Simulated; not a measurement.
# Eu2HfTiO6 (Fm-3m): the equilibrium volume

At what volume is Eu2HfTiO6 (Fm-3m) free of pressure?

Computed with an electronic-structure code (DFT PBEsol+U (U_eff = 7 eV on Eu 4f, 4 eV on Ti 3d), scalar-relativistic, plane waves, PAW, unless a step's input says otherwise).

3 further runs of the same task are left out: 3 set aside as unsound or not needed. Runs told in other sessions of the task aren't counted.

## Step 1: The starting structure

Symmetry: Fm-3m, No. 225, cubic system. Conventional cell: a = 8.109 Å, b = 8.109 Å, c = 8.109 Å, α = 90.00°, β = 90.00°, γ = 90.00°. Around Eu (site symmetry -43m) lie 12 O at 2.87 Å. Hf (site symmetry m-3m) is surrounded by 6 O at 2.07 Å. O (site symmetry 4mm) has 1 Ti at 1.99 Å and 1 Hf at 2.07 Å and 4 Eu at 2.87 Å in its first shell of neighbours. Ti (site symmetry m-3m) is surrounded by 6 O at 1.99 Å.

Structure file:

```
CELL_PARAMETERS angstrom
0.00000 4.05463 4.05463
4.05463 0.00000 4.05463
4.05463 4.05463 0.00000
ATOMIC_POSITIONS crystal
Eu 0.25000 0.25000 0.25000
Eu 0.75000 0.75000 0.75000
Hf 0.00000 0.00000 0.00000
O 0.74507 0.25493 0.25493
O 0.25493 0.74507 0.74507
O 0.25493 0.74507 0.25493
O 0.74507 0.25493 0.74507
O 0.25493 0.25493 0.74507
O 0.74507 0.74507 0.25493
Ti 0.50000 0.50000 0.50000
```

The moments start at Eu 7.00 μB.

## Step 2: The first run (PBEsol+U, 4×4×4 mesh)

File input.yaml:

```yaml
crystal:
  lattice:
    - [0.0, 4.05463442, 4.05463442]
    - [4.05463442, 0.0, 4.05463442]
    - [4.05463442, 4.05463442, 0.0]
  atoms:
    - { symbol: Eu, position: [0.25, 0.25, 0.25], spin: 7.0 }
    - { symbol: Eu, position: [0.75, 0.75, 0.75], spin: 7.0 }
    - { symbol: Hf, position: [0.0, 0.0, 0.0] }
    - { symbol: O, position: [0.74507464, 0.25492536, 0.25492536] }
    - { symbol: O, position: [0.25492536, 0.74507464, 0.74507464] }
    - { symbol: O, position: [0.25492536, 0.74507464, 0.25492536] }
    - { symbol: O, position: [0.74507464, 0.25492536, 0.74507464] }
    - { symbol: O, position: [0.25492536, 0.25492536, 0.74507464] }
    - { symbol: O, position: [0.74507464, 0.74507464, 0.25492536] }
    - { symbol: Ti, position: [0.5, 0.5, 0.5] }
basis:
  ecutwfc: 420
kpoints:
  mp_grid: { grid: [4, 4, 4] }
hamiltonian:
  xc: pbesol
  hubbard:
    sites:
      - { species: Eu, l: f, u_eff: 7.0 }
      - { species: Ti, l: d, u_eff: 4.0 }
scf:
  occupations: { method: gaussian, width: 0.1 }
  lower_state_search: "off"
output:
  forces: true
  stress: true
  eigenvalues: true
  populations: true
  hubbard: { sites: [{ species: Eu, l: f }] }
magnetization:
  spin_polarized: true
```

Run with:

```bash
dft run input.yaml --threads 8 --pin off --max-ram 14336MiB --backend cpu --events-out ev --progress --plain --runs-dir out
```

What it wrote:

```text
Warning: RAYON_NUM_THREADS=8 ignored (pool sized by the plan → 8); use --threads N
Eu: projections on atomic orbitals take those of the free atom [Kr 4d10] 4f7 5s2 5p6 5d0 6s2, of charge +0.00 (hamiltonian.pseudopotentials.projection_atoms); the dataset's partial waves leave at most 1.0e-3 of an orbital's norm unspanned inside its sphere
Hf: projections on atomic orbitals take those of the free atom [Kr 4d10] 4f14 5s2 5p6 5d2 6s2, of charge +0.00 (hamiltonian.pseudopotentials.projection_atoms); the dataset's partial waves leave at most 4.9e-5 of an orbital's norm unspanned inside its sphere
O: projections on atomic orbitals take those of the free atom [He] 2s2 2p4, of charge +0.00 (hamiltonian.pseudopotentials.projection_atoms); the dataset's partial waves leave at most 1.9e-8 of an orbital's norm unspanned inside its sphere
Ti: projections on atomic orbitals take those of the free atom [Ne] 3s2 3p6 3d2 4s2, of charge +0.00 (hamiltonian.pseudopotentials.projection_atoms); the dataset's partial waves leave at most 4.1e-7 of an orbital's norm unspanned inside its sphere
Engine: dft, aarch64-unknown-linux-gnu
Pseudopotentials: kind: paw
Pseudopotential: Eu, paw, valence charge 17, recommended cutoff 420 eV (normal), Eu.paw
Pseudopotential: Hf, paw, valence charge 26, recommended cutoff 420 eV (normal), Hf.paw
Pseudopotential: O, paw, valence charge 6, recommended cutoff 420 eV (normal), O.paw
Pseudopotential: Ti, paw, valence charge 12, recommended cutoff 420 eV (normal), Ti.paw
Functional definition: PBEsol
  exchange = pbesol_x
  correlation = pbesol_c
Crystal: 10 atoms, lattice volume = 133.317 Å³
Basis set: ecut = 420 eV, 2637 PW (Γ), exchange–correlation on 80×80×80 points (8 copies of the dense FFT grid, shifted against one another)
Bands: 74, of which v1, the nominal top of the filled ones, is band 54 counted from 1 (53 counted from 0)
Symmetry: 48 space group operations
Space group: Fm-3m (ITA 225), of the structure as read, at distance tolerance 5.1e-5 Å
Magnetic group: BNS 225.116 (UNI 1618), of the structure as read, at distance tolerance 5.1e-5 Å
k-points: 8 of 64
Non-local potential: Eu, projectors of the file, l = 0: 3, l = 1: 2, l = 2: 2, l = 3: 3
Non-local potential: Hf, projectors of the file, l = 0: 3, l = 1: 2, l = 2: 2, l = 3: 3
Non-local potential: O, projectors of the file, l = 0: 2, l = 1: 2, l = 2: 1
Non-local potential: Ti, projectors of the file, l = 0: 3, l = 1: 2, l = 2: 3, l = 3: 1
PAW form: soft (Blöchl's): semilocal exchange-correlation on the pseudo side does not see the compensation charge
PAW frozen core: Eu, regenerated for the run's functional, and the local potential with it (the file was generated under x = pbe(κ = 0.804, μ = 0.2195149727645171), c = pbe(β = 0.06672455060314922))
PAW frozen core: Hf, regenerated for the run's functional, and the local potential with it (the file was generated under x = pbe(κ = 0.804, μ = 0.2195149727645171), c = pbe(β = 0.06672455060314922))
PAW frozen core: O, regenerated for the run's functional, and the local potential with it (the file was generated under x = pbe(κ = 0.804, μ = 0.2195149727645171), c = pbe(β = 0.06672455060314922))
PAW frozen core: Ti, regenerated for the run's functional, and the local potential with it (the file was generated under x = pbe(κ = 0.804, μ = 0.2195149727645171), c = pbe(β = 0.06672455060314922))
PAW one-centre angular grid: Eu, 590 points (default); XC on 64 Gauss nodes
PAW one-centre angular grid: Hf, 590 points (default); XC on 64 Gauss nodes
PAW one-centre angular grid: O, 110 points (default); XC on 64 Gauss nodes
PAW one-centre angular grid: Ti, 590 points (default); XC on 64 Gauss nodes
Initial density: superposition of atomic densities (chi_scale 0.1, normalization cell, long waves kept (reshape's long-wave potential 0.04 eV rms))
Starting moments: Σ|m| = 14 μB on 2 of 10 sites
Initial wavefunctions: pseudopotential atomic-orbital guess
Functional: x = pbesol(κ = 0.804, μ = 0.12345679012345678), c = pbesol(β = 0.046)
SCF iter   1: F=—  HF=-38783.537939 eV  |F-HF|=—  |Δ(HF+E_count)|=         —  Δρ=2.18e-1 (↑2.18e-1 ↓2.03e-1)  dr2=4.39e1  dr2_m=5.01e1  M=13.655 μB ∫|m|=13.980 μB  β_m=1.00  ethr=3.10e-3  ⟨swp⟩=5.8  Hψ=4322  notcnv=0  defer=4
preconditioner: auto → Kerker (q_TF=auto, 2.634 Å⁻¹)  [metal: Δε(μ)=0.093 eV  Ē_g=15.378 eV  σ=0.100 eV  W_gap=0.45  n_scr=50 (ndim 8)  ℏωp=30.2 eV  f_vac=0.000  D(μ)=5.57/eV (n_scr^D=58)]
spin=Collinear: Kerker preconditioning applied to the charge; magnetization (m = ρ↑ − ρ↓) channel mixes plain (no charge-response kernel on spin).
SCF iter   2: F=—  HF=-38765.796460 eV  |F-HF|=—  |Δ(HF+E_count)|=    1.77e1  Δρ=5.75e-2 (↑5.75e-2 ↓3.95e-2)  dr2=1.57e1  dr2_m=1.20e0  M=14.000 μB ∫|m|=14.255 μB  β_m=1.00  ethr=3.10e-3  ⟨swp⟩=3.5  Hψ=3050  notcnv=0  defer=126
preconditioner: auto → Resta (q_TF=auto, 2.634 Å⁻¹)  ε∞=5.2  [insulator: Δε(μ)=0.816 eV  Ē_g=14.661 eV  σ=0.100 eV  W_gap=1.00  n_scr=50 (ndim 8)  ℏωp=30.2 eV  f_vac=0.000  D(μ)=0.00/eV (n_scr^D=0)  ε∞_Penn≈5.2]
spin=Collinear: Resta preconditioning applied to the charge; magnetization (m = ρ↑ − ρ↓) channel mixes plain (no charge-response kernel on spin).
SCF iter   3: F=—  HF=-38767.401063 eV  |F-HF|=—  |Δ(HF+E_count)|=    1.60e0  Δρ=2.03e-2 (↑2.03e-2 ↓1.66e-2)  dr2=3.73e0  dr2_m=4.00e-2  M=13.990 μB ∫|m|=14.200 μB  β_m=0.30  ethr=3.10e-3  ⟨swp⟩=3.4  Hψ=2711  notcnv=0  defer=124
SCF iter   4: F=—  HF=-38772.793086 eV  |F-HF|=—  |Δ(HF+E_count)|=    5.39e0  Δρ=1.15e-2 (↑1.05e-2 ↓1.15e-2)  dr2=1.16e0  dr2_m=1.83e-2  M=14.000 μB ∫|m|=14.229 μB  β_m=1.00  ethr=3.10e-3  ⟨swp⟩=2.6  Hψ=1954  notcnv=0  defer=129
SCF iter   5: F=—  HF=-38776.127668 eV  |F-HF|=—  |Δ(HF+E_count)|=    3.33e0  Δρ=6.71e-3 (↑6.25e-3 ↓6.71e-3)  dr2=1.61e-1  dr2_m=2.90e-3  M=14.000 μB ∫|m|=14.249 μB  β_m=1.00  ethr=1.07e-3  ⟨swp⟩=3.6  Hψ=2548  notcnv=0  defer=144
SCF iter   6: F=—  HF=-38777.697996 eV  |F-HF|=—  |Δ(HF+E_count)|=    1.57e0  Δρ=4.79e-3 (↑4.76e-3 ↓4.79e-3)  dr2=8.91e-2  dr2_m=2.64e-4  M=14.000 μB ∫|m|=14.244 μB  β_m=0.30  ethr=1.49e-4  ⟨swp⟩=2.8  Hψ=2346  notcnv=0  defer=134
Mixer restart at iter 6: flushing history
spin-set hold released at iteration 6 (site moments contracting): the magnetisation degrees of freedom join the quasi-Newton model from the next iteration; the mixer history was flushed
SCF iter   7: F=—  HF=-38778.446280 eV  |F-HF|=—  |Δ(HF+E_count)|=   7.48e-1  Δρ=4.10e-3 (↑3.18e-3 ↓4.10e-3)  dr2=4.84e-2  dr2_m=1.54e-3  M=14.000 μB ∫|m|=14.239 μB  β_m=0.62  ethr=8.25e-5  ⟨swp⟩=2.0  Hψ=2013  notcnv=0  defer=134
SCF iter   8: F=—  HF=-38779.101755 eV  |F-HF|=—  |Δ(HF+E_count)|=   6.55e-1  Δρ=1.45e-3 (↑1.37e-3 ↓1.45e-3)  dr2=6.28e-3  dr2_m=1.18e-3  M=14.000 μB ∫|m|=14.228 μB  β_m=0.62  ethr=4.48e-5  ⟨swp⟩=2.2  Hψ=2037  notcnv=0  defer=134
SCF iter   9: F=—  HF=-38779.103198 eV  |F-HF|=—  |Δ(HF+E_count)|=   1.44e-3  Δρ=8.66e-4 (↑8.66e-4 ↓7.26e-4)  dr2=1.21e-3  dr2_m=4.87e-4  M=14.000 μB ∫|m|=14.227 μB  β_m=0.72  ethr=5.82e-6  ⟨swp⟩=2.0  Hψ=1968  notcnv=0  defer=134
SCF iter  10: F=—  HF=-38779.103591 eV  |F-HF|=—  |Δ(HF+E_count)|=   3.93e-4  Δρ=3.60e-4 (↑3.60e-4 ↓2.39e-4)  dr2=2.06e-4  dr2_m=8.11e-5  M=14.000 μB ∫|m|=14.227 μB  β_m=0.80  ethr=1.12e-6  ⟨swp⟩=2.0  Hψ=1779  notcnv=0  defer=134
SCF iter  11: F=—  HF=-38779.103659 eV  |F-HF|=—  |Δ(HF+E_count)|=   6.77e-5  Δρ=1.46e-4 (↑1.46e-4 ↓1.04e-4)  dr2=6.01e-5  dr2_m=1.72e-6  M=14.000 μB ∫|m|=14.227 μB  β_m=0.66  ethr=1.90e-7  ⟨swp⟩=2.0  Hψ=1910  notcnv=0  defer=134
SCF iter  12: F=—  HF=-38779.103635 eV  |F-HF|=—  |Δ(HF+E_count)|=   2.31e-5  Δρ=3.13e-5 (↑3.13e-5 ↓3.08e-5)  dr2=5.60e-6  dr2_m=3.22e-8  M=14.000 μB ∫|m|=14.227 μB  β_m=0.83  ethr=5.56e-8  ⟨swp⟩=2.3  Hψ=1973  notcnv=0  defer=138
SCF iter  13: F=—  HF=-38779.103638 eV  |F-HF|=—  |Δ(HF+E_count)|=   2.33e-6  Δρ=8.95e-6 (↑8.67e-6 ↓8.95e-6)  dr2=5.46e-7  dr2_m=5.30e-9  M=14.000 μB ∫|m|=14.227 μB  β_m=0.81  ethr=5.19e-9  ⟨swp⟩=2.1  Hψ=1844  notcnv=0  defer=138
SCF iter  14: F=—  HF=-38779.103638 eV  |F-HF|=—  |Δ(HF+E_count)|=   1.19e-7  Δρ=6.61e-6 (↑6.61e-6 ↓6.12e-6)  dr2=1.78e-7  dr2_m=1.75e-9  M=14.000 μB ∫|m|=14.227 μB  β_m=0.68  ethr=5.06e-10  ⟨swp⟩=3.0  Hψ=1983  notcnv=0  defer=138
SCF iter  15: F=-38779.103637 eV  HF=-38779.103638 eV  |F-HF|=1.47e-8  |Δ(HF+E_count)|=   1.25e-7  Δρ=1.98e-6 (↑1.98e-6 ↓1.93e-6)  dr2=1.60e-8  dr2_m=2.42e-10  M=14.000 μB ∫|m|=14.227 μB  ethr=9.26e-11  ⟨swp⟩=15.3  Hψ=6397  notcnv=0
SCF 1 converged in 15 iterations: F = -38779.103637 eV  dr2 = 1.60e-8
SCF converged after 15 iterations
Magnetization: 14.0000 μB (61.0000 up, 47.0000 down)
Absolute magnetization: 14.2272 μB (∫|ρ↑−ρ↓|, with the PAW one-centre terms)
Spin contamination: 0.0133 ħ² per cell (⟨S²⟩ above its minimum at these occupations)
Per-site moments (μB) at R_I (Å): [(6.867477103571126, 1.1827767971518066), (6.867477103571126, 1.1827767971518064), (0.0025553117584028047, 0.8527440398291852), (-0.018644435222486825, 0.8197926584208147), (-0.018644435222486756, 0.8197926584208147), (-0.01864443522248795, 0.8197926584208147), (-0.018644435222487984, 0.8197926584208147), (-0.018644435222487904, 0.8197926584208147), (-0.01864443522248762, 0.8197926584208147), (0.008695110814742203, 0.8197926584208147)]
Free energy (F): -38779.103637 eV
Harris-Foulkes:  -38779.103638 eV  (|F-HF|=1.47e-8)
Internal energy: -38779.103637 eV  (E = F + TS)
E sigma→0 (E₀):  -38779.103637 eV
Fermi energy:    13.049857 eV
--- Per-component energies (eV) ---
  E_band       = -121.564128
  E_kinetic    = 2434.943308
  E_local      = -12162.324281  (includes V_loc(G=0)·N_el)
  E_nonlocal   = 28.559077
  E_hartree    = 5199.126176
  E_xc         = -1182.431055
  E_vxc        = -1352.102855  (∫ρ·V_xc dr)
  E_hubbard    = 3.443052  (on-site DFT+U / exact-exchange correction)
  E_vhub       = -46.340309  (the Hubbard potential's part of the band-sum identity)
  E_paw        = -21326.170504  (= ΣΔE_a)
  E_vpaw       = 577.427935  (= ΣTr[D̂ρ^β])
  E_aug_tail   = 0.014868  (compensation charges beyond the density's cutoff)
  E_ewald      = -11777.040145
  E_core_change = 2.775866  (= ΣΔE_core)
  E_smearing   = -0.000000  (= −TS)
  E_closure    = 0.000000  (closes the sum)
  Σ components = -38779.103637   (vs F -38779.103637, Δ=0.00e0)
--- Forces (eV/Å), atoms counted from 1 ---
  atom   1  Eu    -0.00000000    -0.00000000     0.00000000
  atom   2  Eu    -0.00000000     0.00000000     0.00000000
  atom   3  Hf    -0.00000000     0.00000000    -0.00000000
  atom   4  O      0.34554165    -0.00000000    -0.00000000
  atom   5  O     -0.34554165    -0.00000000    -0.00000000
  atom   6  O      0.00000000     0.34554165     0.00000000
  atom   7  O     -0.00000000    -0.34554165    -0.00000000
  atom   8  O     -0.00000000    -0.00000000     0.34554165
  atom   9  O     -0.00000000    -0.00000000    -0.34554165
  atom  10  Ti     0.00000000     0.00000000     0.00000000
  max |Σ_I F_I| component: 1.11e-16 eV/Å
--- Stress (GPa, compression-positive) ---
       -6.485883       0.000000       0.000000
       -0.000000      -6.485883       0.000000
       -0.000000      -0.000000      -6.485883
  P = ⅓ Tr σ = -6.4859 GPa (-64.859 kbar)
--- Band table (eV; the first three rows and the last of 16) ---
  k-point 0 ↑: bands = ["-48.5077", "-45.9279", "-26.6021", "-26.5787", "-22.2323", "-22.2323", "-22.2323", "-17.4282", "-17.4282", "-17.4282", "-5.6864", "-5.6080", "-5.6080", "-5.6080", "-5.4446", "-5.4446", "-5.4446", "-4.7897", "-4.7897", "-4.3150", "-4.3150", "-4.3150", "1.6639", "1.6696", "1.6696", "1.6696", "1.6842", "1.6842", "1.6842", "6.6435", "7.4168", "7.4168", "7.8752", "7.8752", "7.8752", "8.7875", "8.7875", "8.7875", "9.9077", "9.9077", "9.9077", "10.8630", "10.8630", "10.8630", "10.9841", "10.9841", "10.9841", "11.4538", "11.4538", "11.4538", "11.5204", "11.6251", "11.6879", "11.6879", "11.6879", "11.9735", "11.9735", "11.9735", "12.0599", "12.0599", "12.0599", "14.0398", "14.0398", "14.0398", "15.7317", "15.7317", "15.8967", "16.4665", "16.4665", "17.0725", "17.0725", "17.0725", "17.1984", "17.1984"]
  k-point 1 ↑: bands = ["-48.5073", "-45.9275", "-26.5988", "-26.5809", "-22.2322", "-22.2322", "-22.2321", "-17.4288", "-17.4284", "-17.4284", "-6.0028", "-5.7665", "-5.6325", "-5.6325", "-5.5415", "-5.5415", "-4.9140", "-4.6548", "-4.6548", "-4.2980", "-4.2980", "-4.2948", "1.6642", "1.6692", "1.6692", "1.6697", "1.6747", "1.6811", "1.6811", "7.0469", "7.6786", "7.6786", "7.7816", "8.0404", "8.0404", "8.3337", "8.7313", "8.7313", "9.4799", "9.4799", "10.0416", "10.1191", "10.6032", "10.6032", "10.7225", "10.7472", "10.7472", "11.4539", "11.4539", "11.4733", "11.5075", "11.5921", "11.6144", "11.6182", "11.6182", "11.7056", "11.7056", "11.7653", "11.7653", "11.9753", "12.0333", "14.5090", "14.5399", "14.5399", "16.4329", "16.4329", "16.7874", "16.9097", "16.9249", "16.9249", "17.0165", "17.0165", "17.8270", "17.8270"]
  k-point 2 ↑: bands = ["-48.5068", "-45.9272", "-26.5909", "-26.5878", "-22.2322", "-22.2322", "-22.2320", "-17.4296", "-17.4287", "-17.4287", "-6.0424", "-5.9953", "-5.6672", "-5.6672", "-5.6038", "-5.6038", "-4.5403", "-4.5403", "-4.4522", "-4.4083", "-4.2844", "-4.2844", "1.6636", "1.6661", "1.6688", "1.6688", "1.6699", "1.6782", "1.6782", "7.3934", "7.7608", "8.1108", "8.1108", "8.4725", "8.4725", "8.5443", "8.5965", "8.5965", "8.6722", "8.6722", "8.7087", "10.3467", "10.4084", "10.4084", "10.4087", "10.4682", "10.4682", "11.5081", "11.5081", "11.5105", "11.5105", "11.5196", "11.5255", "11.5395", "11.5420", "11.5567", "11.5567", "11.5625", "11.5625", "11.9811", "12.0049", "14.9632", "14.9736", "14.9736", "16.5829", "16.5829", "17.0928", "17.3924", "17.3924", "17.7022", "17.7097", "17.7278", "17.7278", "18.2115"]
  k-point 7 ↓: bands = ["-48.5031", "-45.9148", "-23.4620", "-23.4620", "-22.2204", "-22.2194", "-22.2194", "-17.4250", "-17.4232", "-17.4232", "-5.5712", "-5.5039", "-4.7798", "-4.5908", "-4.5709", "-4.5709", "-3.0617", "-3.0584", "-2.9273", "-2.9273", "-2.7558", "-2.7457", "1.6663", "1.6698", "1.6698", "1.6704", "1.6778", "1.6817", "1.6817", "7.1167", "7.1547", "7.7311", "7.7311", "8.0154", "8.4230", "8.8629", "8.8629", "9.0586", "9.0682", "9.6473", "9.6473", "9.9981", "10.0202", "10.2656", "10.2656", "10.7851", "10.7851", "14.9581", "14.9581", "15.3473", "16.5419", "17.0428", "17.3650", "17.3650", "17.6412", "18.7925", "18.7925", "19.1948", "19.1948", "19.2435", "19.2514", "19.7766", "20.0946", "20.5440", "20.5440", "21.2966", "21.6031", "22.0172", "22.0172", "22.4998", "22.5609", "22.9404", "23.0111", "23.0345"]
Occupation matrices written to <dir>
--- Löwdin populations: 10 sites ---
  site symbol       q [e]    m [muB]
     0     Eu     16.3789     7.0354
     1     Eu     16.3789     7.0354
     2     Hf     24.7130     0.0136
     3      O      6.6357    -0.0177
     4      O      6.6357    -0.0177
     5      O      6.6357    -0.0177
     6      O      6.6357    -0.0177
     7      O      6.6357    -0.0177
     8      O      6.6357    -0.0177
     9     Ti     10.4505     0.0174
  spilling = 0.002452 (of n_electrons = 108.000000)
--- Occupation matrices: 2 shells (run DFT+U table (all-electron-ortho-atomic); ε = 1.64e-3) ---
  Eu0 f_4F: site group Td (-43m)
  Eu0 f_4F up     Tr n = 6.9855  λ = 0.994 0.998 0.998 0.998 0.999 0.999 0.999  [xyz 1.00 (A2u 1.00) A1(1.00) | 6× z3 0.17 (T1u 0.50) T1(0.50)]
  Eu0 f_4F dn     Tr n = 0.0159  λ = 0.001 0.001 0.001 0.002 0.003 0.003 0.003  [4× z3 0.25 (T1u 0.75) T2(0.75) | 3× z(x2-y2) 0.33 (T2u 1.00) T1(1.00)]
  Eu1 f_4F: site group Td (-43m)
  Eu1 f_4F up     Tr n = 6.9855  λ = 0.994 0.998 0.998 0.998 0.999 0.999 0.999  [xyz 1.00 (A2u 1.00) A1(1.00) | 6× z3 0.17 (T1u 0.50) T1(0.50)]
  Eu1 f_4F dn     Tr n = 0.0159  λ = 0.001 0.001 0.001 0.002 0.003 0.003 0.003  [4× z3 0.25 (T1u 0.75) T2(0.75) | 3× z(x2-y2) 0.33 (T2u 1.00) T1(1.00)]
  Tr n, λ and their labels are of the run-group-symmetrised matrices; stabiliser: 48 of 96 elements of G0×{1,Θ} (closed), max defect 4.2e-15 at τ = 3.5e-4
```

Run time: 3.8 s. Hardware: 8 threads of Arm Neoverse V2, shared host; peak memory 0.82 GiB.

Result: volume 13.332 Å³/atom, pressure -6.49 GPa, mesh gap 1.98 eV, spin moments in the atoms' spheres Eu 6.87 μB.

(Part 1 of 2 ends here.)
